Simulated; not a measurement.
**InP: a line through a two-coordinate scan**

How does the energy of InP (P6_3mc, No. 186; 4 atoms in the cell) vary with equal normal strain along x, y and z, at amplitude of mode 4 (50 cm⁻¹) = −0.143 Å?

Method: DFT PBEsol, scalar-relativistic, plane waves, PAW.

## Step 1: The structure to begin with

Symmetry: P6_3mc, No. 186, hexagonal system. Conventional cell: a = 4.149 Å, b = 4.149 Å, c = 6.811 Å, α = 90.00°, β = 90.00°, γ = 120.00°. In (site symmetry 3m) has 4 P at 2.54 to 2.55 Å as nearest neighbours. P (site symmetry 3m) is surrounded by 4 In at 2.54 to 2.55 Å.

Structure file:

```cif
data_structure
_symmetry_space_group_name_H-M 'P6_3mc'
_symmetry_Int_Tables_number 186
_cell_length_a 4.1487
_cell_length_b 4.1487
_cell_length_c 6.8110
_cell_angle_alpha 90.000
_cell_angle_beta 90.000
_cell_angle_gamma 120.000
_cell_volume 101.52
loop_
_atom_site_label
_atom_site_type_symbol
_atom_site_symmetry_multiplicity
_atom_site_Wyckoff_symbol
_atom_site_fract_x
_atom_site_fract_y
_atom_site_fract_z
_atom_site_occupancy
In1 In 2 b 0.66667 0.33333 0.50022 1
P1 P 2 b 0.66667 0.33333 0.87478 1
```

It goes back to an entry of the Materials Project, which need not be the stable form.

It is the result of an earlier relaxation at this level (volume 25.38 Å³/atom; gap on the mesh: 0.63 eV).

## Step 2: The scan

The energy is mapped over a normal mode and a strain (zone-centre modes of the cell shown) (x along [1 0 0], y along [1 2 0], z along [0 0 1] of the conventional cell).

- amplitude of mode 4 (50 cm⁻¹), largest displacement in the unstrained cell: 7 values from −0.215 to 0.215 Å
- equal normal strain along x, y and z: 7 values from −2.50 to 2.50 %

Nothing else is relaxed (the pattern is fixed in fractional coordinates). Energies count from the relaxed high-symmetry cell. Points are written as (first, second).

The modes come from a phonon run on the reference cell, made beforehand.

Displacement patterns for an amplitude of 1 (Å):

```csv
atom,x1,y1,z1
In1,1.000,0.000,0.000
In2,-1.000,0.000,0.000
P3,-0.896,0.000,0.000
P4,0.896,0.000,0.000
```

## Step 3: The run at (−0.143 Å, −2.50 %)

Contents of input.yaml:

```yaml
crystal:
  lattice:
    - [4.0449682529, 0.0, 0.0]
    - [-2.0224841265, 3.5030452645, 0.0]
    - [0.0, 0.0, 6.6407115508]
  atoms:
    - { symbol: In, position: [0.6321256045, 0.3333333333, 0.5002244452] }
    - { symbol: In, position: [0.3678743955, 0.6666666667, 0.0002244452] }
    - { symbol: P, position: [0.6976005005, 0.3333333333, 0.8747765548] }
    - { symbol: P, position: [0.3023994995, 0.6666666667, 0.3747765548] }
basis:
  ecutwfc: 420
kpoints:
  mp_grid: { grid: [9, 9, 4] }
hamiltonian:
  xc: pbesol
scf:
  occupations: { method: gaussian, width: 0.05 }
output:
  forces: true
  stress: true
  eigenvalues: true
```

The run is started by

```sh
$ dft run input.yaml --threads 1 --pin off --max-ram 2048MiB --backend cpu --events-out ev --progress --plain --runs-dir out
```

The program printed, shortened:

```text
Warning: RAYON_NUM_THREADS=1 ignored (pool sized by the plan → 1); use --threads N
[...]
Pseudopotentials: kind: paw
Pseudopotential: In, paw, valence charge 13, recommended cutoff 420 eV (normal), In.paw
Pseudopotential: P, paw, valence charge 5, recommended cutoff 420 eV (normal), P.paw
Functional definition: PBEsol
[...]
Crystal: 4 atoms, lattice volume = 94.097 Å³
Basis set: ecut = 420 eV, 1811 PW (Γ), exchange–correlation on 60×60×90 points (8 copies of the dense FFT grid, shifted against one another)
Bands: 22, of which v1, the nominal top of the filled ones, is band 18 counted from 1 (17 counted from 0)
Symmetry: 2 space group operations
Space group: P21 (ITA 4), of the structure as read, at distance tolerance 4.5e-5 Å
k-points: 123 of 324 (time reversal used)
[...]
SCF iter   1: F=—  HF=-12531.582554 eV  |F-HF|=—  |Δ(HF+E_count)|=         —  Δρ=5.62e-3  dr2=4.50e-2  ethr=1.77e-3  ⟨swp⟩=8.0  Hψ=15080  notcnv=0
[...]
SCF iter   6: F=-12531.567289 eV  HF=-12531.567289 eV  |F-HF|=1.16e-7  |Δ(HF+E_count)|=   2.80e-6  Δρ=8.23e-6  dr2=7.85e-8  ethr=2.78e-10  ⟨swp⟩=5.7  Hψ=14489  notcnv=0
[...]
SCF converged after 6 iterations
Free energy (F): -12531.567289 eV
[...]
E sigma→0 (E₀):  -12531.567289 eV
Fermi energy:    8.368001 eV
[...]
--- Forces (eV/Å), atoms counted from 1 ---
  atom   1  In     0.15239978    -0.01509589     0.11194555
  atom   2  In    -0.15239978     0.01509589     0.11194555
  atom   3  P      0.01951450    -0.00173281    -0.11194192
  atom   4  P     -0.01951450     0.00173281    -0.11194192
[...]
--- Stress (GPa, compression-positive) ---
        5.915896       0.065471       0.000000
        0.065471       6.060204       0.000000
        0.000000       0.000000       5.308163
  P = ⅓ Tr σ = 5.7614 GPa (57.614 kbar)
--- Band table (eV; the first three rows and the last of 123) ---
  k-point 0: bands = ["-6.6854", "-6.5408", "-6.5368", "-6.5194", "-6.5012", "-6.4922", "-6.3735", "-6.3574", "-6.3356", "-6.3137", "-4.2450", "-2.2751", "1.6287", "6.6664", "6.7206", "7.7277", "7.7388", "7.8745", "8.8615", "9.1448", "11.4897", "11.9427"]
[...]
```

Wall time 24 s (1 thread of Arm Neoverse V1, shared host); peak memory 0.46 GiB.

That is 147 meV from the zero.

## Step 4: Grid point (−0.143 Å, −1.67 %)

Edit input.yaml of step 3 so:

```diff
@@ -2,5 +2,5 @@
   lattice:
-    - [4.0449682529, 0.0, 0.0]
-    - [-2.0224841265, 3.5030452645, 0.0]
-    - [0.0, 0.0, 6.6407115508]
+    - [4.0794023416, 0.0, 0.0]
+    - [-2.0397011708, 3.5328660601, 0.0]
+    - [0.0, 0.0, 6.6972427363]
   atoms:
@@ -22 +22,5 @@
   eigenvalues: true
+  write_density: true
+  write_potential: true
+  elf: true
+  volumetric_format: npy
```

The run is started by

```sh
$ dft run input.yaml --threads 1 --pin off --max-ram 2048MiB --backend cpu --events-out ev --progress --plain --runs-dir out
```

The program printed, shortened:

```text
[...]
SCF converged after 6 iterations
Free energy (F): -12531.637287 eV
[...]
E sigma→0 (E₀):  -12531.637287 eV
Fermi energy:    7.954468 eV
[...]
--- Forces (eV/Å), atoms counted from 1 ---
  atom   1  In     0.15505989    -0.01467236     0.09638204
  atom   2  In    -0.15505989     0.01467236     0.09638204
  atom   3  P     -0.00346483    -0.00178648    -0.09637462
  atom   4  P      0.00346483     0.00178648    -0.09637462
[...]
--- Stress (GPa, compression-positive) ---
        3.669335       0.115146       0.000000
        0.115146       3.819377       0.000000
        0.000000       0.000000       3.138442
  P = ⅓ Tr σ = 3.5424 GPa (35.424 kbar)
--- Band table (eV; the first three rows and the last of 123) ---
  k-point 0: bands = ["-6.9494", "-6.8191", "-6.8145", "-6.7997", "-6.7826", "-6.7736", "-6.6647", "-6.6492", "-6.6296", "-6.6097", "-4.3994", "-2.5214", "1.4343", "6.3627", "6.4151", "7.3849", "7.3984", "7.5299", "8.3791", "8.7479", "11.1572", "11.5983"]
[...]
```

It took 31 s on 1 thread of Arm Neoverse V1, shared host; peak memory 0.46 GiB.

Density in a lattice plane of the grid's cell (edges 4.08 and 6.70 Å, at 0.333 of the third edge), which holds In and P.

Ten even steps from ' ' (0.03 e/Å³) to '@' (12.44 e/Å³):
```
                            
                            
                            
                            
                            
                            
                            
                ......      
              ::++**==..    
              --%%@@**::    
              ::++**==..    
                ......      
                            
                            
                            
                            
                            
                            
                            
                            
```
Columns run along the first of these edges and rows up along the second, over one cell in 14 and 20 even steps from the bottom left corner. Atoms in the plane (fractional): In at (0.63, 0.50), P at (0.70, 0.87).

ELF in the same plane.

Ten even steps from ' ' (0.00) to '@' (0.89):
```
**--::::::++%%@@%%==--**@@@@
##==::::--**%%@@++    ::@@@@
##==::::--++%%%%==    ..%%@@
**--....::==##%%%%**++##%%%%
==::    ..--**%%@@@@@@@@%%##
::        ::==++**##%%####++
..      ..::::::::::::----::
........::::::::::..::::::::
::--------::--..      ::::::
==++++++==::::..      ..::::
**######++--::..      ::::--
########**==::::::::::::::==
########**==::::::--::::--++
********++==::::::::::::--==
====++==--::..............::
::------::..              ..
..::::::::....              
..::::::::::::::--------::::
--::::::::--==**####******==
==::::::::--**%%@@%%%%%%%%##
```
Columns run along the first of these edges and rows up along the second, over one cell in 14 and 20 even steps from the bottom left corner. Atoms in the plane (fractional): In at (0.63, 0.50), P at (0.70, 0.87).

Both are smooth fields of the valence electrons: close to the nuclei they are not physical.

The highest ELF values outside the cores: 0.90 in the shell around P, 0.7 Å from P; 0.90 on the P–In line, 0.9 Å from P.

Energy on the map's scale: 77 meV.

## Step 5: The run at (−0.143 Å, −0.83 %)

Edit input.yaml of step 4 so:

```diff
@@ -2,5 +2,5 @@
   lattice:
-    - [4.0794023416, 0.0, 0.0]
-    - [-2.0397011708, 3.5328660601, 0.0]
-    - [0.0, 0.0, 6.6972427363]
+    - [4.1142512989, 0.0, 0.0]
+    - [-2.0571256494, 3.5630461424, 0.0]
+    - [0.0, 0.0, 6.7544550204]
   atoms:
@@ -22,5 +22 @@
   eigenvalues: true
-  write_density: true
-  write_potential: true
-  elf: true
-  volumetric_format: npy
```

The run is started by

```sh
$ dft run input.yaml --threads 1 --pin off --max-ram 2048MiB --backend cpu --events-out ev --progress --plain --runs-dir out
```

The program printed, shortened:

```text
[...]
SCF converged after 6 iterations
Free energy (F): -12531.676562 eV
[...]
E sigma→0 (E₀):  -12531.676562 eV
Fermi energy:    7.549217 eV
[...]
--- Forces (eV/Å), atoms counted from 1 ---
  atom   1  In     0.15701337    -0.01426558     0.08184285
  atom   2  In    -0.15701337     0.01426558     0.08184285
  atom   3  P     -0.02484822    -0.00184208    -0.08183135
  atom   4  P      0.02484822     0.00184208    -0.08183135
[...]
--- Stress (GPa, compression-positive) ---
        1.650293       0.159888       0.000000
        0.159888       1.804728       0.000000
        0.000000       0.000000       1.191047
  P = ⅓ Tr σ = 1.5487 GPa (15.487 kbar)
--- Band table (eV; the first three rows and the last of 123) ---
  k-point 0: bands = ["-7.2117", "-7.0945", "-7.0894", "-7.0771", "-7.0609", "-7.0520", "-6.9523", "-6.9374", "-6.9197", "-6.9017", "-4.5509", "-2.7618", "1.2433", "6.0664", "6.1171", "7.0510", "7.0665", "7.1940", "7.9044", "8.3590", "10.8310", "11.2604"]
[...]
```

Wall time 24 s (1 thread of Arm Neoverse V1, shared host); peak memory 0.47 GiB.

On the map this point reads 38 meV.

## Step 6: Grid point (−0.143 Å, 0.00 %)

Edit input.yaml of step 5 so:

```diff
@@ -2,5 +2,5 @@
   lattice:
-    - [4.1142512989, 0.0, 0.0]
-    - [-2.0571256494, 3.5630461424, 0.0]
-    - [0.0, 0.0, 6.7544550204]
+    - [4.1486853876, 0.0, 0.0]
+    - [-2.0743426938, 3.592866938, 0.0]
+    - [0.0, 0.0, 6.8109862059]
   atoms:
```

The run is started by

```sh
$ dft run input.yaml --threads 1 --pin off --max-ram 2048MiB --backend cpu --events-out ev --progress --plain --runs-dir out
```

The program printed, shortened:

```text
Warning: RAYON_NUM_THREADS=1 ignored (pool sized by the plan → 1); use --threads N
[...]
Pseudopotentials: kind: paw
Pseudopotential: In, paw, valence charge 13, recommended cutoff 420 eV (normal), In.paw
Pseudopotential: P, paw, valence charge 5, recommended cutoff 420 eV (normal), P.paw
Functional definition: PBEsol
[...]
Crystal: 4 atoms, lattice volume = 101.522 Å³
Basis set: ecut = 420 eV, 1973 PW (Γ), exchange–correlation on 60×60×96 points (8 copies of the dense FFT grid, shifted against one another)
Bands: 22, of which v1, the nominal top of the filled ones, is band 18 counted from 1 (17 counted from 0)
Symmetry: 2 space group operations
Space group: P21 (ITA 4), of the structure as read, at distance tolerance 4.7e-5 Å
k-points: 123 of 324 (time reversal used)
[...]
SCF iter   1: F=—  HF=-12531.705792 eV  |F-HF|=—  |Δ(HF+E_count)|=         —  Δρ=5.49e-3  dr2=5.08e-2  ethr=1.77e-3  ⟨swp⟩=7.3  Hψ=14950  notcnv=0
[...]
SCF iter   7: F=-12531.686845 eV  HF=-12531.686845 eV  |F-HF|=5.43e-9  |Δ(HF+E_count)|=   2.50e-7  Δρ=2.39e-6  dr2=6.86e-9  ethr=2.78e-10  ⟨swp⟩=6.9  Hψ=11862  notcnv=0
[...]
SCF converged after 7 iterations
Free energy (F): -12531.686845 eV
[...]
E sigma→0 (E₀):  -12531.686845 eV
Fermi energy:    7.161528 eV
[...]
--- Forces (eV/Å), atoms counted from 1 ---
  atom   1  In     0.15828513    -0.01388121     0.06857118
  atom   2  In    -0.15828513     0.01388121     0.06857118
  atom   3  P     -0.04423317    -0.00189756    -0.06857270
  atom   4  P      0.04423317     0.00189756    -0.06857270
[...]
--- Stress (GPa, compression-positive) ---
       -0.116231       0.199086       0.000000
        0.199086       0.041328       0.000000
        0.000000       0.000000      -0.510095
  P = ⅓ Tr σ = -0.1950 GPa (-1.950 kbar)
--- Band table (eV; the first three rows and the last of 123) ---
[... band rows left out ...]
[...]
```

Run time: 28 s. Hardware: 1 thread of Arm Neoverse V1, shared host; peak memory 0.48 GiB.

On the map this point reads 27 meV.

## Step 7: Point (−0.143 Å, 0.83 %)

Edit input.yaml of step 6 so:

```diff
@@ -2,5 +2,5 @@
   lattice:
-    - [4.1486853876, 0.0, 0.0]
-    - [-2.0743426938, 3.592866938, 0.0]
-    - [0.0, 0.0, 6.8109862059]
+    - [4.1831194763, 0.0, 0.0]
+    - [-2.0915597382, 3.6226877336, 0.0]
+    - [0.0, 0.0, 6.8675173914]
   atoms:
```

The run is started by

```sh
$ dft run input.yaml --threads 1 --pin off --max-ram 2048MiB --backend cpu --events-out ev --progress --plain --runs-dir out
```

The program printed, shortened:

```text
[...]
SCF converged after 7 iterations
Free energy (F): -12531.671200 eV
[...]
E sigma→0 (E₀):  -12531.671200 eV
Fermi energy:    6.786409 eV
[...]
--- Forces (eV/Å), atoms counted from 1 ---
  atom   1  In     0.15892106    -0.01351816     0.05632794
  atom   2  In    -0.15892106     0.01351816     0.05632794
  atom   3  P     -0.06200049    -0.00195528    -0.05632816
  atom   4  P      0.06200049     0.00195528    -0.05632816
[...]
--- Stress (GPa, compression-positive) ---
       -1.676917       0.233711       0.000000
        0.233711      -1.517282       0.000000
        0.000000       0.000000      -2.010067
  P = ⅓ Tr σ = -1.7348 GPa (-17.348 kbar)
--- Band table (eV; the first three rows and the last of 123) ---
  k-point 0: bands = ["-7.7155", "-7.6210", "-7.6149", "-7.6070", "-7.5924", "-7.5836", "-7.5003", "-7.4865", "-7.4721", "-7.4574", "-4.8375", "-3.2121", "0.8818", "5.5108", "5.5593", "6.4271", "6.4450", "6.5661", "7.0067", "7.6266", "10.2153", "10.6227"]
[...]
```

Wall time 28 s (1 thread of Arm Neoverse V1, shared host); peak memory 0.48 GiB.

Energy on the map's scale: 43 meV.

## Step 8: The run at (−0.143 Å, 1.67 %)

Edit input.yaml of step 7 so:

```diff
@@ -2,5 +2,5 @@
   lattice:
-    - [4.1831194763, 0.0, 0.0]
-    - [-2.0915597382, 3.6226877336, 0.0]
-    - [0.0, 0.0, 6.8675173914]
+    - [4.2179684336, 0.0, 0.0]
+    - [-2.1089842168, 3.6528678158, 0.0]
+    - [0.0, 0.0, 6.9247296755]
   atoms:
```

The run is started by

```sh
$ dft run input.yaml --threads 1 --pin off --max-ram 2048MiB --backend cpu --events-out ev --progress --plain --runs-dir out
```

The program printed, shortened:

```text
Warning: RAYON_NUM_THREADS=1 ignored (pool sized by the plan → 1); use --threads N
[...]
Pseudopotentials: kind: paw
Pseudopotential: In, paw, valence charge 13, recommended cutoff 420 eV (normal), In.paw
Pseudopotential: P, paw, valence charge 5, recommended cutoff 420 eV (normal), P.paw
Functional definition: PBEsol
[...]
Crystal: 4 atoms, lattice volume = 106.694 Å³
Basis set: ecut = 420 eV, 2069 PW (Γ), exchange–correlation on 60×60×96 points (8 copies of the dense FFT grid, shifted against one another)
Bands: 22, of which v1, the nominal top of the filled ones, is band 18 counted from 1 (17 counted from 0)
Symmetry: 2 space group operations
Space group: P21 (ITA 4), of the structure as read, at distance tolerance 4.7e-5 Å
k-points: 123 of 324 (time reversal used)
[...]
SCF iter   1: F=—  HF=-12531.652467 eV  |F-HF|=—  |Δ(HF+E_count)|=         —  Δρ=5.25e-3  dr2=5.27e-2  ethr=1.77e-3  ⟨swp⟩=7.0  Hψ=14482  notcnv=0
[...]
SCF iter   7: F=-12531.631319 eV  HF=-12531.631319 eV  |F-HF|=5.57e-9  |Δ(HF+E_count)|=   3.84e-7  Δρ=5.54e-6  dr2=2.55e-8  ethr=2.78e-10  ⟨swp⟩=7.5  Hψ=13623  notcnv=0
[...]
SCF converged after 7 iterations
Free energy (F): -12531.631319 eV
[...]
E sigma→0 (E₀):  -12531.631319 eV
Entropy (-TS):   -0.000000 eV (-0.000 meV/atom)
Fermi energy:    6.419319 eV
[...]
--- Forces (eV/Å), atoms counted from 1 ---
  atom   1  In     0.15899291    -0.01317347     0.04487577
  atom   2  In    -0.15899291     0.01317347     0.04487577
  atom   3  P     -0.07842160    -0.00201580    -0.04487399
  atom   4  P      0.07842160     0.00201580    -0.04487399
[...]
--- Stress (GPa, compression-positive) ---
       -3.066242       0.264414       0.000000
        0.264414      -2.905443       0.000000
        0.000000       0.000000      -3.342563
  P = ⅓ Tr σ = -3.1047 GPa (-31.047 kbar)
--- Band table (eV; the first three rows and the last of 123) ---
[... band rows left out ...]
[...]
```

It took 27 s on 1 thread of Arm Neoverse V1, shared host; peak memory 0.48 GiB.

On the map this point reads 83 meV.

## Step 9: The run at (−0.143 Å, 2.50 %)

Edit input.yaml of step 8 so:

```diff
@@ -2,5 +2,5 @@
   lattice:
-    - [4.2179684336, 0.0, 0.0]
-    - [-2.1089842168, 3.6528678158, 0.0]
-    - [0.0, 0.0, 6.9247296755]
+    - [4.2524025223, 0.0, 0.0]
+    - [-2.1262012612, 3.6826886114, 0.0]
+    - [0.0, 0.0, 6.981260861]
   atoms:
@@ -22 +22,5 @@
   eigenvalues: true
+  write_density: true
+  write_potential: true
+  elf: true
+  volumetric_format: npy
```

The run is started by

```sh
$ dft run input.yaml --threads 1 --pin off --max-ram 2048MiB --backend cpu --events-out ev --progress --plain --runs-dir out
```

The program printed, shortened:

```text
[...]
SCF converged after 7 iterations
Free energy (F): -12531.570271 eV
[...]
E sigma→0 (E₀):  -12531.570268 eV
Entropy (-TS):   -0.000007 eV (-0.002 meV/atom)
Fermi energy:    6.069375 eV
[...]
--- Forces (eV/Å), atoms counted from 1 ---
  atom   1  In     0.15851889    -0.01284942     0.03433727
  atom   2  In    -0.15851889     0.01284942     0.03433727
  atom   3  P     -0.09318263    -0.00208247    -0.03433492
  atom   4  P      0.09318263     0.00208247    -0.03433492
[...]
--- Stress (GPa, compression-positive) ---
       -4.268382       0.290586       0.000000
        0.290586      -4.107382       0.000000
        0.000000       0.000000      -4.491358
  P = ⅓ Tr σ = -4.2890 GPa (-42.890 kbar)
--- Band table (eV; the first three rows and the last of 123) ---
  k-point 0: bands = ["-8.2029", "-8.1271", "-8.1201", "-8.1160", "-8.1029", "-8.0941", "-8.0251", "-8.0122", "-8.0005", "-7.9886", "-5.1101", "-3.6346", "0.5378", "4.9884", "5.0367", "5.8440", "5.8600", "5.9790", "6.1597", "6.9358", "9.6320", "10.0185"]
[...]
```

It took 39 s on 1 thread of Arm Neoverse V1, shared host; peak memory 0.48 GiB.

Density in a lattice plane of the grid's cell (edges 4.25 and 6.98 Å, at 0.333 of the third edge), which holds In and P.

Ten even steps from ' ' (0.02 e/Å³) to '@' (11.80 e/Å³):
```
                            
                            
                            
                            
                            
                            
                            
                ......      
              ::++**==..    
              --##@@**::    
              ::++**==..    
                ......      
                            
                            
                            
                            
                            
                            
                            
                            
```
Columns run along the first of these edges and rows up along the second, over one cell in 14 and 20 even steps from the bottom left corner. Atoms in the plane (fractional): In at (0.63, 0.50), P at (0.70, 0.87).

ELF in the same plane.

Values, 12 rows by 8 columns:
```
0.68 0.25 0.23 0.57 0.85 0.23 0.12 0.85
0.66 0.21 0.18 0.54 0.78 0.22 0.13 0.79
0.39 0.07 0.06 0.33 0.73 0.88 0.87 0.75
0.12 0.03 0.05 0.20 0.29 0.32 0.39 0.37
0.16 0.14 0.20 0.22 0.25 0.12 0.23 0.21
0.38 0.47 0.44 0.24 0.11 0.00 0.08 0.23
0.61 0.66 0.62 0.30 0.24 0.13 0.23 0.24
0.59 0.61 0.56 0.37 0.22 0.23 0.21 0.34
0.33 0.43 0.36 0.18 0.09 0.08 0.08 0.15
0.12 0.21 0.19 0.10 0.05 0.04 0.03 0.05
0.19 0.20 0.21 0.22 0.33 0.41 0.38 0.27
0.42 0.21 0.22 0.38 0.75 0.77 0.75 0.75
```
Columns run along the first of these edges and rows up along the second, over one cell in 8 and 12 even steps from the bottom left corner. Atoms in the plane (fractional): In at (0.63, 0.50), P at (0.70, 0.87).

Both are smooth fields of the valence electrons: close to the nuclei they are not physical.

Maxima of ELF outside the ion cores: 0.90 in the shell around P, 0.8 Å from P; 0.90 on the P–In line, 0.9 Å from P.

On the map this point reads 144 meV.

## Step 10: The line in numbers

| equal normal strain along x, y and z (%) | step | energy (meV) | slope (meV per %) | pressure (GPa) | band gap on the k-mesh (eV) | largest force on an atom (eV/Å) |
| --- | --- | --- | --- | --- | --- | --- |
| −2.50 | 3 | 147 | −104 | 5.8 | 0.99 | 0.190 |
| −1.67 | 4 | 77 | −65 | 3.5 | 0.85 | 0.183 |
| −0.83 | 5 | 38 | −29 | 1.5 | 0.71 | 0.178 |
| 0.00 | 6 | 27 | 4 | −0.2 | 0.57 | 0.173 |
| 0.83 | 7 | 43 | 34 | −1.7 | 0.44 | 0.169 |
| 1.67 | 8 | 83 | 61 | −3.1 | 0.31 | 0.166 |
| 2.50 | 9 | 144 | 86 | −4.3 | 0.18 | 0.163 |

Energies count from the relaxed high-symmetry cell. Slopes come from the forces (and the stress, where the cell changes), not from differences of energies.

In words: The lowest point of the line is at 0.00 %, 27 meV from the zero. Energies and slopes round the minimum, fitted together, put the minimum at −0.100 %, with a curvature of about 38 meV per %². The highest point computed, at −2.50 %, lies 120 meV above the lowest. This is one cut through a surface in two coordinates; the map's lowest point lies off it. With the other coordinates free, the energies away from the reference would be the same or lower.

These are semilocal Kohn-Sham gaps, which aren't the measured quantity. Such gaps usually fall short of the measured ones.
